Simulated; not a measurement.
# InSb: from the listed structure to its properties, part 2 of 3

Aim: for InSb, relax cell and atoms and compute bands, density of states and charges.

DFT r2SCAN, scalar-relativistic, plane waves, PAW. The steps go on from the part before.

## (3) Full relaxation

input.yaml, as its differences from that of step 2:

```diff
@@ -13,3 +13,3 @@
 kpoints:
-  mp_grid: { grid: [4, 4, 6] }
+  mp_grid: { grid: [8, 8, 14] }
 hamiltonian:
@@ -22 +22,6 @@
   eigenvalues: true
+relax:
+  adjacent_minimum: "off"
+  f_tol: 0.005
+  max_steps: 80
+  cell: { stress_tol: 0.05 }
```

The run is started by

```sh
$ dft run input.yaml --threads 1 --pin off --max-ram 2560MiB --backend cpu --events-out ev --progress --plain --runs-dir out
```

What it wrote:

```text
Warning: RAYON_NUM_THREADS=1 ignored (pool sized by the plan → 1); use --threads N
Engine: dft, x86_64-unknown-linux-gnu
Pseudopotentials: kind: paw
Pseudopotential: In, paw, valence charge 13, recommended cutoff 500 eV (meta_gga), In.paw
Pseudopotential: Sb, paw, valence charge 15, recommended cutoff 500 eV (meta_gga), Sb.paw
Functional definition: r2SCAN
  parameter k0 = 0.174
  parameter k1 = 0.065
  parameter a1 = 4.9479
  exchange = r2scan_x(k0 = k0, k1 = k1, a1 = a1)
  correlation = r2scan_c
Crystal: 4 atoms, lattice volume = 113.288 Å³
Basis set: ecut = 500 eV, 2871 PW (Γ), exchange–correlation on 180×180×96 points (64 copies of the dense FFT grid, shifted against one another)
Bands: 34, of which v1, the nominal top of the filled ones, is band 28 counted from 1 (27 counted from 0)
Symmetry: 8 space group operations
Space group: Pmmn (ITA 59), of the structure as read, at distance tolerance 4.8e-5 Å
k-points: 200 of 896
Non-local potential: In, projectors of the file, l = 0: 2, l = 1: 2, l = 2: 2, l = 3: 2
Non-local potential: Sb, projectors of the file, l = 0: 2, l = 1: 2, l = 2: 2, l = 3: 2
PAW form: soft (Blöchl's): semilocal exchange-correlation on the pseudo side does not see the compensation charge
PAW frozen core: In, regenerated for the run's functional (the file was generated under x = pbe(κ = 0.804, μ = 0.2195149727645171), c = pbe(β = 0.06672455060314922))
PAW frozen core: Sb, regenerated for the run's functional (the file was generated under x = pbe(κ = 0.804, μ = 0.2195149727645171), c = pbe(β = 0.06672455060314922))
PAW one-centre angular grid: In, 590 points (default); XC on 289 of its mesh's 2783 points in the sphere
PAW one-centre angular grid: Sb, 590 points (default); XC on 160 Gauss nodes
Initial density: superposition of atomic densities (neutral atoms: chi_scale 0, normalization atom), corrected by the library's trained network
Initial wavefunctions: pseudopotential atomic-orbital guess
Functional: x = r2scan, c = r2scan; τ floored in thin density (d = 2e-4 eV/Å³)
SCF iter   1: F=—  HF=-24221.929162 eV  |F-HF|=—  |Δ(HF+E_count)|=         —  Δρ=6.32e-3  dr2=2.37e-2  dr2_τ=3.84e-3  ethr=1.77e-3  ⟨swp⟩=7.9  Hψ=31673  notcnv=0
preconditioner: auto → Kerker (q_TF=auto, 2.426 Å⁻¹)  [metal: Δε(μ)=0.044 eV  Ē_g=13.744 eV  σ=0.100 eV  W_gap=0.25  n_scr=30 (ndim 8)  ℏωp=20.9 eV  f_vac=0.000  D(μ)=1.68/eV (n_scr^D=8)]
SCF iter   2: F=—  HF=-24221.954378 eV  |F-HF|=—  |Δ(HF+E_count)|=   2.52e-2  Δρ=3.09e-3  dr2=6.64e-3  dr2_τ=1.81e-4  ethr=4.22e-5  ⟨swp⟩=2.1  Hψ=12476  notcnv=0  defer=195
SCF iter   3: F=—  HF=-24221.955430 eV  |F-HF|=—  |Δ(HF+E_count)|=   1.05e-3  Δρ=7.87e-4  dr2=7.64e-4  dr2_τ=1.49e-5  ethr=1.19e-5  ⟨swp⟩=2.7  Hψ=10149  notcnv=0  defer=195
SCF iter   4: F=—  HF=-24221.955641 eV  |F-HF|=—  |Δ(HF+E_count)|=   2.11e-4  Δρ=2.10e-4  dr2=4.45e-5  dr2_τ=9.12e-7  ethr=1.36e-6  ⟨swp⟩=2.0  Hψ=8203  notcnv=0  defer=195
SCF iter   5: F=—  HF=-24221.955653 eV  |F-HF|=—  |Δ(HF+E_count)|=   1.23e-5  Δρ=5.21e-5  dr2=4.44e-6  dr2_τ=2.83e-8  ethr=7.95e-8  ⟨swp⟩=3.0  Hψ=12310  notcnv=0  defer=195
SCF iter   6: F=—  HF=-24221.955655 eV  |F-HF|=—  |Δ(HF+E_count)|=   1.80e-6  Δρ=1.35e-5  dr2=3.07e-7  dr2_τ=4.01e-9  ethr=7.94e-9  ⟨swp⟩=2.0  Hψ=9656  notcnv=0  defer=195
SCF iter   7: F=-24221.955655 eV  HF=-24221.955655 eV  |F-HF|=2.75e-9  |Δ(HF+E_count)|=   1.16e-7  Δρ=4.83e-6  dr2=3.57e-8  dr2_τ=2.50e-10  ethr=1.79e-10  ⟨swp⟩=9.4  Hψ=30961  notcnv=0
SCF 1 converged in 7 iterations: F = -24221.955655 eV  dr2 = 3.57e-8
relax step   1: F+E_penalty+E_count = -24221.95565488 eV  Δ(F+E_penalty+E_count) = +0.000e0 eV  max|allowed force component| = 2.276e-1 eV/Å  Δτ_max = 0.0000 Å  P = -1.235 GPa  Ω = 113.288 Å³  (7 SCF iters, dr2 threshold 1.00e-7 eV, accepted)
Crystal: 4 atoms, lattice volume = 110.141 Å³
Basis set: ecut = 500 eV, 2783 PW (Γ), exchange–correlation on 180×180×96 points (64 copies of the dense FFT grid, shifted against one another)
Initial density: handed on by an earlier stage of this run
Initial wavefunctions: those handed on with the density
iter 1 solved again at ethr=3.23e-5 eV; its pass at ethr=3.10e-3 eV (dr2=1.81e-2 eV) is discarded
SCF iter   1: F=—  HF=-24221.536857 eV  |F-HF|=—  |Δ(HF+E_count)|=         —  Δρ=3.81e-3  dr2=1.95e-2  dr2_τ=6.80e-1  ethr=3.23e-5  ⟨swp⟩=1.9  Hψ=37503  notcnv=0
preconditioner: auto → Kerker (q_TF=auto, 2.437 Å⁻¹)  [metal: Δε(μ)=0.022 eV  Ē_g=13.866 eV  σ=0.100 eV  W_gap=0.12  n_scr=30 (ndim 8)  ℏωp=21.2 eV  f_vac=0.000  D(μ)=1.64/eV (n_scr^D=8)]
SCF iter   2: F=—  HF=-24221.991913 eV  |F-HF|=—  |Δ(HF+E_count)|=   4.55e-1  Δρ=2.96e-3  dr2=8.47e-3  dr2_τ=3.88e-4  ethr=3.23e-5  ⟨swp⟩=3.0  Hψ=15543  notcnv=0
SCF iter   3: F=—  HF=-24221.991944 eV  |F-HF|=—  |Δ(HF+E_count)|=   3.16e-5  Δρ=2.18e-3  dr2=4.50e-3  dr2_τ=3.51e-5  ethr=1.51e-5  ⟨swp⟩=1.0  Hψ=7208  notcnv=0
SCF iter   4: F=—  HF=-24221.991885 eV  |F-HF|=—  |Δ(HF+E_count)|=   5.99e-5  Δρ=1.48e-3  dr2=1.70e-3  dr2_τ=1.84e-5  ethr=8.04e-6  ⟨swp⟩=1.0  Hψ=6751  notcnv=0
SCF iter   5: F=—  HF=-24221.992328 eV  |F-HF|=—  |Δ(HF+E_count)|=   4.43e-4  Δρ=5.05e-4  dr2=3.67e-4  dr2_τ=3.35e-6  ethr=3.04e-6  ⟨swp⟩=2.0  Hψ=12353  notcnv=0
SCF iter   6: F=—  HF=-24221.992445 eV  |F-HF|=—  |Δ(HF+E_count)|=   1.17e-4  Δρ=4.94e-4  dr2=4.67e-4  dr2_τ=4.48e-6  ethr=6.55e-7  ⟨swp⟩=1.4  Hψ=7000  notcnv=0
SCF iter   7: F=—  HF=-24221.992361 eV  |F-HF|=—  |Δ(HF+E_count)|=   8.36e-5  Δρ=2.66e-4  dr2=1.45e-4  dr2_τ=1.23e-6  ethr=6.55e-7  ⟨swp⟩=1.3  Hψ=7801  notcnv=0
SCF iter   8: F=—  HF=-24221.992325 eV  |F-HF|=—  |Δ(HF+E_count)|=   3.60e-5  Δρ=8.35e-5  dr2=1.47e-5  dr2_τ=1.35e-7  ethr=2.60e-7  ⟨swp⟩=2.1  Hψ=7980  notcnv=0
SCF iter   9: F=—  HF=-24221.992321 eV  |F-HF|=—  |Δ(HF+E_count)|=   3.93e-6  Δρ=1.47e-5  dr2=4.59e-7  dr2_τ=2.77e-9  ethr=2.63e-8  ⟨swp⟩=2.1  Hψ=9933  notcnv=0
SCF iter  10: F=-24221.992321 eV  HF=-24221.992321 eV  |F-HF|=4.26e-10  |Δ(HF+E_count)|=   1.11e-7  Δρ=1.78e-6  dr2=4.60e-9  dr2_τ=9.04e-11  ethr=7.14e-10  ⟨swp⟩=6.6  Hψ=28508  notcnv=0
SCF 2 converged in 10 iterations: F = -24221.992321 eV  dr2 = 4.60e-9
relax step   2: F+E_penalty+E_count = -24221.99232105 eV  Δ(F+E_penalty+E_count) = -3.667e-2 eV  max|allowed force component| = 3.129e-2 eV/Å  Δτ_max = 0.1555 Å  P = +0.689 GPa  Ω = 110.141 Å³  energy of the carried Pulay correction = +2.697e-4 eV  (10 SCF iters, dr2 threshold 4.00e-7 eV, accepted)
Crystal: 4 atoms, lattice volume = 111.707 Å³
Basis set: ecut = 500 eV, 2843 PW (Γ), exchange–correlation on 180×180×96 points (64 copies of the dense FFT grid, shifted against one another)
iter 1 solved again at ethr=1.98e-7 eV; its pass at ethr=3.10e-3 eV (dr2=1.11e-4 eV) is discarded
SCF iter   1: F=—  HF=-24221.986785 eV  |F-HF|=—  |Δ(HF+E_count)|=         —  Δρ=3.28e-4  dr2=1.63e-4  dr2_τ=3.54e-3  ethr=1.98e-7  ⟨swp⟩=3.1  Hψ=42642  notcnv=0
preconditioner: auto → Kerker (q_TF=auto, 2.432 Å⁻¹)  [metal: Δε(μ)=0.009 eV  Ē_g=13.800 eV  σ=0.100 eV  W_gap=0.05  n_scr=30 (ndim 8)  ℏωp=21.1 eV  f_vac=0.000  D(μ)=1.62/eV (n_scr^D=8)]
SCF iter   2: F=—  HF=-24221.996650 eV  |F-HF|=—  |Δ(HF+E_count)|=   9.86e-3  Δρ=3.07e-4  dr2=9.44e-5  dr2_τ=1.51e-6  ethr=1.98e-7  ⟨swp⟩=3.0  Hψ=13810  notcnv=0
SCF iter   3: F=—  HF=-24221.996663 eV  |F-HF|=—  |Δ(HF+E_count)|=   1.34e-5  Δρ=1.94e-4  dr2=4.13e-5  dr2_τ=3.94e-7  ethr=1.69e-7  ⟨swp⟩=1.0  Hψ=6801  notcnv=0
SCF iter   4: F=—  HF=-24221.996671 eV  |F-HF|=—  |Δ(HF+E_count)|=   8.17e-6  Δρ=5.52e-5  dr2=4.39e-6  dr2_τ=2.06e-8  ethr=7.38e-8  ⟨swp⟩=2.0  Hψ=7469  notcnv=0
SCF iter   5: F=-24221.996672 eV  HF=-24221.996672 eV  |F-HF|=1.04e-7  |Δ(HF+E_count)|=   1.27e-6  Δρ=1.20e-5  dr2=2.66e-7  dr2_τ=2.85e-9  ethr=7.14e-10  ⟨swp⟩=5.6  Hψ=31091  notcnv=0
SCF 3 converged in 5 iterations: F = -24221.996672 eV  dr2 = 2.66e-7
relax step   3: F+E_penalty+E_count = -24221.99667236 eV  Δ(F+E_penalty+E_count) = -4.351e-3 eV  max|allowed force component| = 1.825e-3 eV/Å  Δτ_max = 0.0021 Å  P = -0.079 GPa  Ω = 111.707 Å³  energy of the carried Pulay correction = +1.346e-4 eV  (5 SCF iters, dr2 threshold 4.00e-7 eV, accepted)
Crystal: 4 atoms, lattice volume = 111.719 Å³
Basis set: ecut = 500 eV, 2863 PW (Γ), exchange–correlation on 180×180×96 points (64 copies of the dense FFT grid, shifted against one another)
iter 1 solved again at ethr=2.01e-7 eV; its pass at ethr=3.10e-3 eV (dr2=1.13e-4 eV) is discarded
SCF iter   1: F=—  HF=-24221.996411 eV  |F-HF|=—  |Δ(HF+E_count)|=         —  Δρ=2.54e-4  dr2=1.43e-4  dr2_τ=1.01e-3  ethr=2.01e-7  ⟨swp⟩=3.0  Hψ=37131  notcnv=0
preconditioner: auto → Kerker (q_TF=auto, 2.432 Å⁻¹)  [metal: Δε(μ)=0.029 eV  Ē_g=13.802 eV  σ=0.100 eV  W_gap=0.16  n_scr=30 (ndim 8)  ℏωp=21.1 eV  f_vac=0.000  D(μ)=1.65/eV (n_scr^D=8)]
SCF iter   2: F=—  HF=-24221.997664 eV  |F-HF|=—  |Δ(HF+E_count)|=   1.25e-3  Δρ=1.35e-4  dr2=3.32e-5  dr2_τ=6.74e-7  ethr=2.01e-7  ⟨swp⟩=2.3  Hψ=12538  notcnv=0
SCF iter   3: F=—  HF=-24221.997666 eV  |F-HF|=—  |Δ(HF+E_count)|=   2.13e-6  Δρ=7.02e-5  dr2=1.09e-5  dr2_τ=1.90e-7  ethr=5.93e-8  ⟨swp⟩=1.2  Hψ=6943  notcnv=0
SCF iter   4: F=—  HF=-24221.997666 eV  |F-HF|=—  |Δ(HF+E_count)|=   4.14e-7  Δρ=2.07e-5  dr2=4.80e-7  dr2_τ=4.44e-9  ethr=1.95e-8  ⟨swp⟩=2.0  Hψ=8170  notcnv=0
SCF iter   5: F=-24221.997666 eV  HF=-24221.997666 eV  |F-HF|=1.62e-8  |Δ(HF+E_count)|=   1.36e-7  Δρ=1.10e-5  dr2=1.87e-7  dr2_τ=3.15e-9  ethr=6.50e-10  ⟨swp⟩=6.4  Hψ=28521  notcnv=0
SCF 4 converged in 5 iterations: F = -24221.997666 eV  dr2 = 1.87e-7
relax step   4: F+E_penalty+E_count = -24221.99766619 eV  Δ(F+E_penalty+E_count) = -9.938e-4 eV  max|allowed force component| = 8.330e-3 eV/Å  Δτ_max = 0.0044 Å  P = -0.069 GPa  Ω = 111.719 Å³  energy of the carried Pulay correction = +1.335e-4 eV  (5 SCF iters, dr2 threshold 3.64e-7 eV, accepted)
Crystal: 4 atoms, lattice volume = 111.838 Å³
Basis set: ecut = 500 eV, 2839 PW (Γ), exchange–correlation on 180×180×96 points (64 copies of the dense FFT grid, shifted against one another)
iter 1 solved again at ethr=3.82e-6 eV; its pass at ethr=3.10e-3 eV (dr2=2.14e-3 eV) is discarded
SCF iter   1: F=—  HF=-24221.968447 eV  |F-HF|=—  |Δ(HF+E_count)|=         —  Δρ=1.05e-3  dr2=2.11e-3  dr2_τ=3.47e-2  ethr=3.82e-6  ⟨swp⟩=2.0  Hψ=39851  notcnv=0
preconditioner: auto → Kerker (q_TF=auto, 2.431 Å⁻¹)  [metal: Δε(μ)=0.003 eV  Ē_g=13.811 eV  σ=0.100 eV  W_gap=0.02  n_scr=30 (ndim 8)  ℏωp=21.1 eV  f_vac=0.000  D(μ)=1.52/eV (n_scr^D=8)]
SCF iter   2: F=—  HF=-24221.999140 eV  |F-HF|=—  |Δ(HF+E_count)|=   3.07e-2  Δρ=6.74e-4  dr2=6.39e-4  dr2_τ=1.76e-5  ethr=3.76e-6  ⟨swp⟩=2.5  Hψ=12672  notcnv=0
SCF iter   3: F=—  HF=-24221.999175 eV  |F-HF|=—  |Δ(HF+E_count)|=   3.50e-5  Δρ=3.86e-4  dr2=2.41e-4  dr2_τ=2.09e-6  ethr=1.14e-6  ⟨swp⟩=1.0  Hψ=6800  notcnv=0
SCF iter   4: F=—  HF=-24221.999174 eV  |F-HF|=—  |Δ(HF+E_count)|=   1.05e-6  Δρ=8.12e-5  dr2=6.61e-6  dr2_τ=9.87e-8  ethr=4.31e-7  ⟨swp⟩=2.3  Hψ=9670  notcnv=0
SCF iter   5: F=—  HF=-24221.999178 eV  |F-HF|=—  |Δ(HF+E_count)|=   4.31e-6  Δρ=3.79e-5  dr2=2.20e-6  dr2_τ=4.49e-8  ethr=1.18e-8  ⟨swp⟩=2.0  Hψ=7962  notcnv=0
SCF iter   6: F=—  HF=-24221.999178 eV  |F-HF|=—  |Δ(HF+E_count)|=   5.53e-8  Δρ=1.60e-5  dr2=3.90e-7  dr2_τ=4.89e-9  ethr=3.93e-9  ⟨swp⟩=2.5  Hψ=10452  notcnv=0
SCF iter   7: F=-24221.999178 eV  HF=-24221.999178 eV  |F-HF|=1.29e-8  |Δ(HF+E_count)|=   2.11e-9  Δρ=7.33e-6  dr2=7.79e-8  dr2_τ=1.28e-9  ethr=3.25e-10  ⟨swp⟩=6.0  Hψ=27859  notcnv=0
SCF 5 converged in 7 iterations: F = -24221.999178 eV  dr2 = 7.79e-8
relax step   5: F+E_penalty+E_count = -24221.99917798 eV  Δ(F+E_penalty+E_count) = -1.512e-3 eV  max|allowed force component| = 9.054e-3 eV/Å  Δτ_max = 0.0322 Å  P = -0.021 GPa  Ω = 111.838 Å³  energy of the carried Pulay correction = +1.234e-4 eV  (7 SCF iters, dr2 threshold 1.82e-7 eV, accepted)
Crystal: 4 atoms, lattice volume = 111.826 Å³
iter 1 solved again at ethr=3.30e-8 eV; its pass at ethr=3.10e-3 eV (dr2=1.85e-5 eV) is discarded
SCF iter   1: F=—  HF=-24221.998871 eV  |F-HF|=—  |Δ(HF+E_count)|=         —  Δρ=1.22e-4  dr2=2.07e-5  dr2_τ=4.24e-4  ethr=3.30e-8  ⟨swp⟩=3.1  Hψ=35399  notcnv=0
preconditioner: auto → Kerker (q_TF=auto, 2.431 Å⁻¹)  [metal: Δε(μ)=0.018 eV  Ē_g=13.803 eV  σ=0.100 eV  W_gap=0.10  n_scr=30 (ndim 8)  ℏωp=21.1 eV  f_vac=0.000  D(μ)=1.56/eV (n_scr^D=8)]
SCF iter   2: F=—  HF=-24221.999259 eV  |F-HF|=—  |Δ(HF+E_count)|=   3.87e-4  Δρ=7.31e-5  dr2=4.95e-6  dr2_τ=2.77e-7  ethr=3.30e-8  ⟨swp⟩=3.0  Hψ=13257  notcnv=0
SCF iter   3: F=—  HF=-24221.999259 eV  |F-HF|=—  |Δ(HF+E_count)|=   8.19e-7  Δρ=4.97e-5  dr2=2.43e-6  dr2_τ=2.33e-8  ethr=8.84e-9  ⟨swp⟩=1.0  Hψ=6800  notcnv=0
SCF iter   4: F=—  HF=-24221.999260 eV  |F-HF|=—  |Δ(HF+E_count)|=   4.41e-7  Δρ=6.21e-6  dr2=4.83e-8  dr2_τ=1.48e-9  ethr=4.34e-9  ⟨swp⟩=2.1  Hψ=8390  notcnv=0
SCF iter   5: F=-24221.999260 eV  HF=-24221.999260 eV  |F-HF|=4.45e-9  |Δ(HF+E_count)|=   3.13e-8  Δρ=2.12e-6  dr2=7.64e-9  dr2_τ=2.59e-10  ethr=3.63e-11  ⟨swp⟩=6.1  Hψ=28204  notcnv=0
SCF 6 converged in 5 iterations: F = -24221.999260 eV  dr2 = 7.64e-9
relax step   6: F+E_penalty+E_count = -24221.99925991 eV  Δ(F+E_penalty+E_count) = -8.193e-5 eV  max|allowed force component| = 3.067e-3 eV/Å  Δτ_max = 0.0032 Å  P = -0.006 GPa  Ω = 111.826 Å³  energy of the carried Pulay correction = +1.243e-4 eV  (5 SCF iters, dr2 threshold 2.03e-8 eV, accepted)
Initial wavefunctions: pseudopotential atomic-orbital guess (no wavefunctions were taken with the density)
iter 1 solved again at ethr=2.93e-7 eV; its pass at ethr=3.10e-3 eV (dr2=1.64e-4 eV) is discarded
SCF iter   1: F=—  HF=-24221.999175 eV  |F-HF|=—  |Δ(HF+E_count)|=         —  Δρ=1.40e-5  dr2=3.47e-8  dr2_τ=2.31e-7  ethr=2.93e-7  ⟨swp⟩=3.0  Hψ=48123  notcnv=0
eigensolver tolerance schedule: the retry pair's looser diagonalisation over-reported the residual by 4728.71 of it (diagonalisation noise at 0.81 of the residual, at the tolerance the schedule requests for it); recorded, not acted on — ethr = c·dr2/N_el stays at c = 1.0e-1
preconditioner: auto → Kerker (q_TF=auto, 2.431 Å⁻¹)  [metal: Δε(μ)=0.018 eV  Ē_g=13.804 eV  σ=0.100 eV  W_gap=0.10  n_scr=30 (ndim 8)  ℏωp=21.1 eV  f_vac=0.000  D(μ)=1.56/eV (n_scr^D=8)]
SCF iter   2: F=—  HF=-24221.999177 eV  |F-HF|=—  |Δ(HF+E_count)|=   1.49e-6  Δρ=7.67e-6  dr2=1.21e-8  dr2_τ=5.22e-9  ethr=6.20e-11  ⟨swp⟩=3.2  Hψ=16665  notcnv=0
SCF iter   3: F=—  HF=-24221.999177 eV  |F-HF|=—  |Δ(HF+E_count)|=   5.83e-8  Δρ=1.20e-6  dr2=1.39e-9  dr2_τ=1.96e-10  ethr=2.16e-11  ⟨swp⟩=2.0  Hψ=10418  notcnv=0
SCF iter   4: F=—  HF=-24221.999177 eV  |F-HF|=—  |Δ(HF+E_count)|=  9.75e-10  Δρ=4.99e-7  dr2=4.29e-10  dr2_τ=8.90e-12  ethr=2.48e-12  ⟨swp⟩=2.6  Hψ=11495  notcnv=0
SCF iter   5: F=—  HF=-24221.999177 eV  |F-HF|=—  |Δ(HF+E_count)|=  2.33e-10  Δρ=1.91e-7  dr2=5.76e-11  dr2_τ=1.01e-12  ethr=1.00e-12  ⟨swp⟩=2.0  Hψ=8196  notcnv=0
SCF iter   6: F=-24221.999177 eV  HF=-24221.999177 eV  |F-HF|=7.28e-12  |Δ(HF+E_count)|=  2.91e-11  Δρ=3.71e-8  dr2=9.87e-13  dr2_τ=4.95e-14  ethr=1.00e-12  ⟨swp⟩=5.3  Hψ=24323  notcnv=0
SCF 7 converged in 6 iterations: F = -24221.999177 eV  dr2 = 9.87e-13
relax step   7: F+E_penalty+E_count = -24221.99917672 eV  Δ(F+E_penalty+E_count) = +8.318e-5 eV  max|allowed force component| = 3.064e-3 eV/Å  Δτ_max = 0.0000 Å  P = -0.007 GPa  Ω = 111.826 Å³  stress off target by 2.52e-2 GPa  SCF on the basis re-selected at this cell (its energy is not comparable with the rows above)  (6 SCF iters)
basis re-selected at this cell: Δ(F+E_penalty+E_count) = +8.318e-5 eV, ΔP = -0.002 GPa vs the last step (what re-selecting the basis moved, of the pressure what is left beyond the Pulay correction that the steps carried, after the strain that the cell walked since its last selection, with what the two solves' SCF thresholds leave and, on support functions, any second-order correction that the steps lacked; it is no measure of the basis error at this ecutwfc). This SCF's stress stands 2.52e-2 GPa from its target on what of the cell is left free (relax.cell.stress_tol is 5.00e-2 GPa) and its largest allowed force component is 3.06e-3 eV/Å (relax.f_tol is 5.00e-3 eV/Å): within both
SCF converged after 6 iterations
Free energy (F): -24221.999177 eV
Harris-Foulkes:  -24221.999177 eV  (|F-HF|=7.28e-12)
Internal energy: -24221.991387 eV  (E = F + TS)
E sigma→0 (E₀):  -24221.995282 eV
Entropy (-TS):   -0.007789 eV (-1.947 meV/atom)
Fermi energy:    9.974298 eV
--- Per-component energies (eV) ---
  E_band       = -417.013770
  E_kinetic    = 895.568546
  E_local      = -5322.208105  (includes V_loc(G=0)·N_el)
  E_nonlocal   = 1460.071711
  E_hartree    = 2286.812046
  E_xc         = -656.888946
  E_vxc        = -419.296234  (∫ρ·V_xc dr)
  E_paw        = -17569.130530  (= ΣΔE_a)
  E_vpaw       = -1633.550348  (= ΣTr[D̂ρ^β])
  E_aug_tail   = 0.000014  (compensation charges beyond the density's cutoff)
  E_vtau       = 28.776615  (kinetic-family band-sum trace: ∫τ·v_τ [+ j·A + Jᵃ·Aᵃ] dr)
  E_ewald      = -5319.159289
  E_core_change = 2.943166  (= ΣΔE_core)
  E_smearing   = -0.007789  (= −TS)
  E_closure    = -0.000000  (closes the sum)
  Σ components = -24221.999177   (vs F -24221.999177, Δ=0.00e0)
--- Forces (eV/Å), atoms counted from 1 ---
  atom   1  In     0.00000000     0.00000000    -0.00306374
  atom   2  In     0.00000000     0.00000000     0.00306374
  atom   3  Sb     0.00000000     0.00000000    -0.00264472
  atom   4  Sb     0.00000000     0.00000000     0.00264472
  max |Σ_I F_I| component: 4.34e-19 eV/Å
--- Stress (GPa, compression-positive) ---
       -0.025198       0.000000       0.000000
        0.000000       0.003529       0.000000
        0.000000       0.000000      -0.000435
  P = ⅓ Tr σ = -0.0074 GPa (-0.074 kbar)
--- Band table (eV; the first three rows and the last of 200) ---
  k-point 0: bands = ["-19.8517", "-19.8512", "-19.7307", "-19.7298", "-19.7298", "-19.7289", "-19.7253", "-19.7227", "-19.7135", "-19.7067", "-5.5236", "-5.4863", "-5.3807", "-5.2270", "-5.2179", "-5.1522", "-5.1069", "-5.1056", "-5.0987", "-5.0973", "-1.9515", "0.1021", "4.2312", "5.0583", "5.0650", "6.4320", "7.5889", "7.5980", "13.4857", "14.3912", "15.1660", "16.5316", "16.5739", "16.8985"]
  k-point 1: bands = ["-19.8442", "-19.8436", "-19.7331", "-19.7322", "-19.7322", "-19.7312", "-19.7251", "-19.7225", "-19.7132", "-19.7065", "-5.5007", "-5.4617", "-5.3761", "-5.2255", "-5.2167", "-5.1513", "-5.1178", "-5.1164", "-5.1087", "-5.1073", "-1.8700", "0.1719", "4.3097", "5.1420", "5.1493", "6.5031", "7.6665", "7.6743", "13.1421", "13.5545", "14.4519", "16.5721", "16.6050", "17.8033"]
  k-point 2: bands = ["-19.8230", "-19.8225", "-19.7397", "-19.7388", "-19.7387", "-19.7379", "-19.7243", "-19.7219", "-19.7123", "-19.7061", "-5.4365", "-5.3926", "-5.3633", "-5.2215", "-5.2135", "-5.1486", "-5.1479", "-5.1464", "-5.1367", "-5.1351", "-1.6262", "0.3799", "4.5476", "5.3891", "5.3981", "6.7154", "7.8924", "7.8959", "11.2738", "12.8113", "13.7610", "16.5768", "16.5868", "16.8644"]
  k-point 199: bands = ["-19.7780", "-19.7780", "-19.7769", "-19.7769", "-19.7181", "-19.7181", "-19.7055", "-19.7055", "-19.6978", "-19.6978", "-5.3298", "-5.3298", "-5.2874", "-5.2874", "-5.2301", "-5.2301", "-5.1732", "-5.1732", "-5.0049", "-5.0049", "1.8184", "1.8184", "5.5728", "5.5728", "5.7091", "5.7091", "7.2752", "7.2752", "12.6455", "12.6455", "13.6260", "13.6260", "14.4677", "14.4677"]
--- Relaxed structure (6 steps of the walk, 6 accepted, 1 SCFs on fresh bases) ---
  F+E_penalty+E_count = -24221.99917672 eV   max|allowed force component| = 3.064e-3 eV/Å   (the final SCF, on the basis selected at the relaxed cell)
  cell:  # Å, volume = 111.8264 Å³
    - [5.94926676801275, 0.0, 0.0]
    - [0.0, 5.962033575920033, 0.0]
    - [0.0, 0.0, 3.152728027228395]
  atoms:
    - { symbol: In, position: [1.715464644586797e-36, 7.601709778500628e-37, 0.007611523447390455] }
    - { symbol: In, position: [0.5, 0.5, 0.9923884765526096] }
    - { symbol: Sb, position: [-1.8425360997413747e-36, 0.5, 0.21703982621527157] }
    - { symbol: Sb, position: [0.5, -7.601709778500628e-37, 0.7829601737847282] }
```

Wall time 2.7 min (1 thread of AMD EPYC 9R45 (Zen 5), shared host); peak memory 1.1 GiB.

Relaxation path:

```csv
step,E - E(step 1) (eV/cell),largest force component (eV/Å),pressure (GPa),volume (Å³)
1,0.0000,0.2276,-1.23,113.29
2,-0.0367,0.0313,0.69,110.14
3,-0.0410,0.0018,-0.08,111.71
4,-0.0420,0.0083,-0.07,111.72
5,-0.0435,0.0091,-0.02,111.84
6,-0.0436,0.0031,-0.01,111.83
7,-0.0435,0.0031,-0.01,111.83
```

Step 1 is the start. Step 7 repeats the geometry before it on a plane-wave basis chosen anew for that cell, so its energy need not be comparable with the rows above.

|  | before | after | change |
| --- | --- | --- | --- |
| a (Å) | 5.920 | 5.949 | +0.5 % |
| b (Å) | 5.938 | 5.962 | +0.4 % |
| c (Å) | 3.222 | 3.153 | -2.2 % |
| volume (Å³/atom) | 28.32 | 27.96 | -1.3 % |
| shortest distance (Å) | 3.092 | 3.053 | -1.3 % |
| space group (0.01 Å) | Pmmn | Pmmn | same |

The run keeps the 8 symmetry operations of the start, so it could not have lowered the symmetry.

(Continued in part 3 of 3.)
